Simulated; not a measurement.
# TiO2: freezing in a mode, part 2 of 2

The task, for TiO2: trace the energy along mode 4.

DFT r2SCAN+U, scalar-relativistic, plane waves, PAW.

### Step 8. At x = 0.105 Å

input.yaml reads:

```yaml
crystal:
  lattice:
    - [4.5973635523, 0.0, 0.0]
    - [0.0, 4.5973635523, 0.0]
    - [0.0, 0.0, 2.9928841877]
  atoms:
    - { symbol: Ti, position: [0.0, 0.0, 0.0] }
    - { symbol: Ti, position: [0.5, 0.5, 0.5] }
    - { symbol: O, position: [0.3212898328, 0.288990359, 0.0] }
    - { symbol: O, position: [0.1787101672, 0.788990359, 0.5] }
    - { symbol: O, position: [0.6787101672, 0.711009641, 0.0] }
    - { symbol: O, position: [0.8212898328, 0.211009641, 0.5] }
basis:
  ecutwfc: 500
kpoints:
  mp_grid: { grid: [6, 6, 8] }
hamiltonian:
  xc: r2scan
  hubbard: { sites: [{ species: Ti, l: d, u_eff: 4.0 }] }
scf:
  occupations: { method: gaussian, width: 0.05 }
output:
  forces: true
  stress: true
  eigenvalues: true
```

Command:

```console
> dft run input.yaml --threads 2 --pin off --max-ram 5120MiB --backend cpu --events-out ev --progress --plain --runs-dir out
```

The program printed, cut to the lines that bear on the results:

```text
[...]
SCF converged after 9 iterations
Free energy (F): -7286.176993 eV
[...]
E sigma→0 (E₀):  -7286.176993 eV
Fermi energy:    10.305625 eV
[...]
--- Forces (eV/Å), atoms counted from 1 ---
  atom   1  Ti    -0.00000000    -0.00000000     0.00000000
  atom   2  Ti     0.00000000     0.00000000     0.00000000
  atom   3  O     -0.07452557     0.13361393     0.00000000
  atom   4  O      0.07452557     0.13361393     0.00000000
  atom   5  O      0.07452557    -0.13361393     0.00000000
  atom   6  O     -0.07452557    -0.13361393     0.00000000
[...]
--- Stress (GPa, compression-positive) ---
        0.786181       0.000000       0.000000
        0.000000      -2.483446       0.000000
        0.000000       0.000000      -0.684393
  P = ⅓ Tr σ = -0.7939 GPa (-7.939 kbar)
--- Band table (eV; the first three rows and the last of 80) ---
[...]
Occupation matrices written to <dir>
```

Wall time 11 s (2 threads of AMD EPYC 7R43 (Zen 3), shared host); peak memory 0.77 GiB.

### Step 9. Point x = 0.075 Å

input.yaml reads:

```yaml
crystal:
  lattice:
    - [4.5973635523, 0.0, 0.0]
    - [0.0, 4.5973635523, 0.0]
    - [0.0, 0.0, 2.9928841877]
  atoms:
    - { symbol: Ti, position: [0.0, 0.0, 0.0] }
    - { symbol: Ti, position: [0.5, 0.5, 0.5] }
    - { symbol: O, position: [0.3166756223, 0.2936045695, 0.0] }
    - { symbol: O, position: [0.1833243777, 0.7936045695, 0.5] }
    - { symbol: O, position: [0.6833243777, 0.7063954305, 0.0] }
    - { symbol: O, position: [0.8166756223, 0.2063954305, 0.5] }
basis:
  ecutwfc: 500
kpoints:
  mp_grid: { grid: [6, 6, 8] }
hamiltonian:
  xc: r2scan
  hubbard: { sites: [{ species: Ti, l: d, u_eff: 4.0 }] }
scf:
  occupations: { method: gaussian, width: 0.05 }
output:
  forces: true
  stress: true
  eigenvalues: true
```

Command:

```console
> dft run input.yaml --threads 2 --pin off --max-ram 5120MiB --backend cpu --events-out ev --progress --plain --runs-dir out
```

The program printed, cut to the lines that bear on the results:

```text
[...]
SCF converged after 9 iterations
Free energy (F): -7286.191754 eV
[...]
E sigma→0 (E₀):  -7286.191754 eV
Fermi energy:    10.320158 eV
[...]
--- Forces (eV/Å), atoms counted from 1 ---
  atom   1  Ti    -0.00000000     0.00000000     0.00000000
  atom   2  Ti     0.00000000     0.00000000     0.00000000
  atom   3  O     -0.05452278     0.08675191     0.00000000
  atom   4  O      0.05452278     0.08675191     0.00000000
  atom   5  O      0.05452278    -0.08675191     0.00000000
  atom   6  O     -0.05452278    -0.08675191     0.00000000
[...]
--- Stress (GPa, compression-positive) ---
        0.739251       0.000000       0.000000
        0.000000      -1.612258       0.000000
        0.000000       0.000000      -0.335331
  P = ⅓ Tr σ = -0.4028 GPa (-4.028 kbar)
--- Band table (eV; the first three rows and the last of 80) ---
[...]
Occupation matrices written to <dir>
```

Run time: 11 s. Hardware: 2 threads of AMD EPYC 7R43 (Zen 3), shared host; peak memory 0.78 GiB.

### Step 10. x = 0.045 Å

input.yaml reads:

```yaml
crystal:
  lattice:
    - [4.5973635523, 0.0, 0.0]
    - [0.0, 4.5973635523, 0.0]
    - [0.0, 0.0, 2.9928841877]
  atoms:
    - { symbol: Ti, position: [0.0, 0.0, 0.0] }
    - { symbol: Ti, position: [0.5, 0.5, 0.5] }
    - { symbol: O, position: [0.3120614117, 0.2982187801, 0.0] }
    - { symbol: O, position: [0.1879385883, 0.7982187801, 0.5] }
    - { symbol: O, position: [0.6879385883, 0.7017812199, 0.0] }
    - { symbol: O, position: [0.8120614117, 0.2017812199, 0.5] }
basis:
  ecutwfc: 500
kpoints:
  mp_grid: { grid: [6, 6, 8] }
hamiltonian:
  xc: r2scan
  hubbard: { sites: [{ species: Ti, l: d, u_eff: 4.0 }] }
scf:
  occupations: { method: gaussian, width: 0.05 }
output:
  forces: true
  stress: true
  eigenvalues: true
```

Command:

```console
> dft run input.yaml --threads 2 --pin off --max-ram 5120MiB --backend cpu --events-out ev --progress --plain --runs-dir out
```

The program printed, cut to the lines that bear on the results:

```text
Warning: RAYON_NUM_THREADS=2 ignored (pool sized by the plan → 2); use --threads N
Ti: projections on atomic orbitals take those of the free atom [Ne] 3s2 3p6 3d2 4s2, of charge +0.00 (hamiltonian.pseudopotentials.projection_atoms); the dataset's partial waves leave at most 4.1e-7 of an orbital's norm unspanned inside its sphere
O: projections on atomic orbitals take those of the free atom [He] 2s2 2p4, of charge +0.00 (hamiltonian.pseudopotentials.projection_atoms); the dataset's partial waves leave at most 1.9e-8 of an orbital's norm unspanned inside its sphere
[...]
[... 4 set-up lines as earlier in the session ...]
[...]
Crystal: 6 atoms, lattice volume = 63.257 Å³
[...]
SCF iter   9: F=-7286.201180 eV  HF=-7286.201180 eV  |F-HF|=1.97e-8  |Δ(HF+E_count)|=   1.12e-8  Δρ=6.00e-6  dr2=2.57e-8  dr2_τ=1.98e-9  ethr=2.08e-10  ⟨swp⟩=10.6  Hψ=10670  notcnv=0
[...]
SCF converged after 9 iterations
Free energy (F): -7286.201180 eV
[...]
E sigma→0 (E₀):  -7286.201180 eV
Fermi energy:    10.330020 eV
[...]
--- Forces (eV/Å), atoms counted from 1 ---
  atom   1  Ti    -0.00000000     0.00000000     0.00000000
  atom   2  Ti     0.00000000     0.00000000     0.00000000
  atom   3  O     -0.03376026     0.04808124     0.00000000
  atom   4  O      0.03376026     0.04808124     0.00000000
  atom   5  O      0.03376026    -0.04808124     0.00000000
  atom   6  O     -0.03376026    -0.04808124     0.00000000
[...]
--- Stress (GPa, compression-positive) ---
        0.550344       0.000000       0.000000
        0.000000      -0.866850       0.000000
        0.000000       0.000000      -0.100418
  P = ⅓ Tr σ = -0.1390 GPa (-1.390 kbar)
--- Band table (eV; the first three rows and the last of 80) ---
[...]
Occupation matrices written to <dir>
```

Wall time 11 s (2 threads of AMD EPYC 7R43 (Zen 3), shared host); peak memory 0.77 GiB.

### Step 11. x = 0.015 Å

input.yaml reads:

```yaml
crystal:
  lattice:
    - [4.5973635523, 0.0, 0.0]
    - [0.0, 4.5973635523, 0.0]
    - [0.0, 0.0, 2.9928841877]
  atoms:
    - { symbol: Ti, position: [0.0, 0.0, 0.0] }
    - { symbol: Ti, position: [0.5, 0.5, 0.5] }
    - { symbol: O, position: [0.3074472012, 0.3028329906, 0.0] }
    - { symbol: O, position: [0.1925527988, 0.8028329906, 0.5] }
    - { symbol: O, position: [0.6925527988, 0.6971670094, 0.0] }
    - { symbol: O, position: [0.8074472012, 0.1971670094, 0.5] }
basis:
  ecutwfc: 500
kpoints:
  mp_grid: { grid: [6, 6, 8] }
hamiltonian:
  xc: r2scan
  hubbard: { sites: [{ species: Ti, l: d, u_eff: 4.0 }] }
scf:
  occupations: { method: gaussian, width: 0.05 }
output:
  forces: true
  stress: true
  eigenvalues: true
```

Command:

```console
> dft run input.yaml --threads 2 --pin off --max-ram 5120MiB --backend cpu --events-out ev --progress --plain --runs-dir out
```

The program printed, cut to the lines that bear on the results:

```text
Warning: RAYON_NUM_THREADS=2 ignored (pool sized by the plan → 2); use --threads N
Ti: projections on atomic orbitals take those of the free atom [Ne] 3s2 3p6 3d2 4s2, of charge +0.00 (hamiltonian.pseudopotentials.projection_atoms); the dataset's partial waves leave at most 4.1e-7 of an orbital's norm unspanned inside its sphere
O: projections on atomic orbitals take those of the free atom [He] 2s2 2p4, of charge +0.00 (hamiltonian.pseudopotentials.projection_atoms); the dataset's partial waves leave at most 1.9e-8 of an orbital's norm unspanned inside its sphere
[...]
[... 4 set-up lines as earlier in the session ...]
[...]
Crystal: 6 atoms, lattice volume = 63.257 Å³
[...]
SCF iter   9: F=-7286.205768 eV  HF=-7286.205768 eV  |F-HF|=2.12e-8  |Δ(HF+E_count)|=   1.61e-8  Δρ=6.20e-6  dr2=2.76e-8  dr2_τ=2.12e-9  ethr=2.08e-10  ⟨swp⟩=10.7  Hψ=10705  notcnv=0
[...]
SCF converged after 9 iterations
Free energy (F): -7286.205768 eV
[...]
E sigma→0 (E₀):  -7286.205768 eV
Fermi energy:    10.335004 eV
[...]
--- Forces (eV/Å), atoms counted from 1 ---
  atom   1  Ti     0.00000000    -0.00000000     0.00000000
  atom   2  Ti     0.00000000     0.00000000     0.00000000
  atom   3  O     -0.01072665     0.01608962     0.00000000
  atom   4  O      0.01072665     0.01608962     0.00000000
  atom   5  O      0.01072665    -0.01608962     0.00000000
  atom   6  O     -0.01072665    -0.01608962     0.00000000
[...]
--- Stress (GPa, compression-positive) ---
        0.218642       0.000000       0.000000
        0.000000      -0.254791       0.000000
        0.000000       0.000000       0.017732
  P = ⅓ Tr σ = -0.0061 GPa (-0.061 kbar)
--- Band table (eV; the first three rows and the last of 80) ---
[...]
Occupation matrices written to <dir>
```

Run time: 12 s. Hardware: 2 threads of AMD EPYC 7R43 (Zen 3), shared host; peak memory 0.78 GiB.

### Step 12. All points together

The scan, with free energies counted from the undisturbed cell:

```csv
x (Å),ΔE (meV/cell),force along the mode (eV/Å),pressure (GPa),gap on the mesh (eV)
-0.120,39.0,0.694,-1.0,2.75
-0.060,9.2,0.314,-0.3,2.71
0.000,0.0,0.000,0.0,2.70
0.015,0.6,-0.076,0.0,2.70
0.030,2.3,-0.152,-0.1,2.70
0.045,5.2,-0.232,-0.1,2.71
0.075,14.6,-0.400,-0.4,2.72
0.090,21.3,-0.491,-0.6,2.73
0.105,29.3,-0.589,-0.8,2.74
```

Not run, since symmetry makes them alike: 0.120 repeats -0.120, -0.090 repeats 0.090, 0.060 repeats -0.060, -0.030 repeats 0.030. Energy, pressure and gap are the same there.

### Step 13. Summary of results

The summary covers parts 1 to 2.

```
                                          quantity     value
                   harmonic wavenumber of the mode  146 cm⁻¹
the same from the force at an amplitude of 0.015 Å  147 cm⁻¹
```

**Reading.** The force at the smallest amplitude gives 147 cm⁻¹ against 146 cm⁻¹ from the phonon run, so the curve is close to a parabola there. The undisturbed cell stays the lowest of the sampled points. The gap on the mesh stays between 2.70 and 2.75 eV.
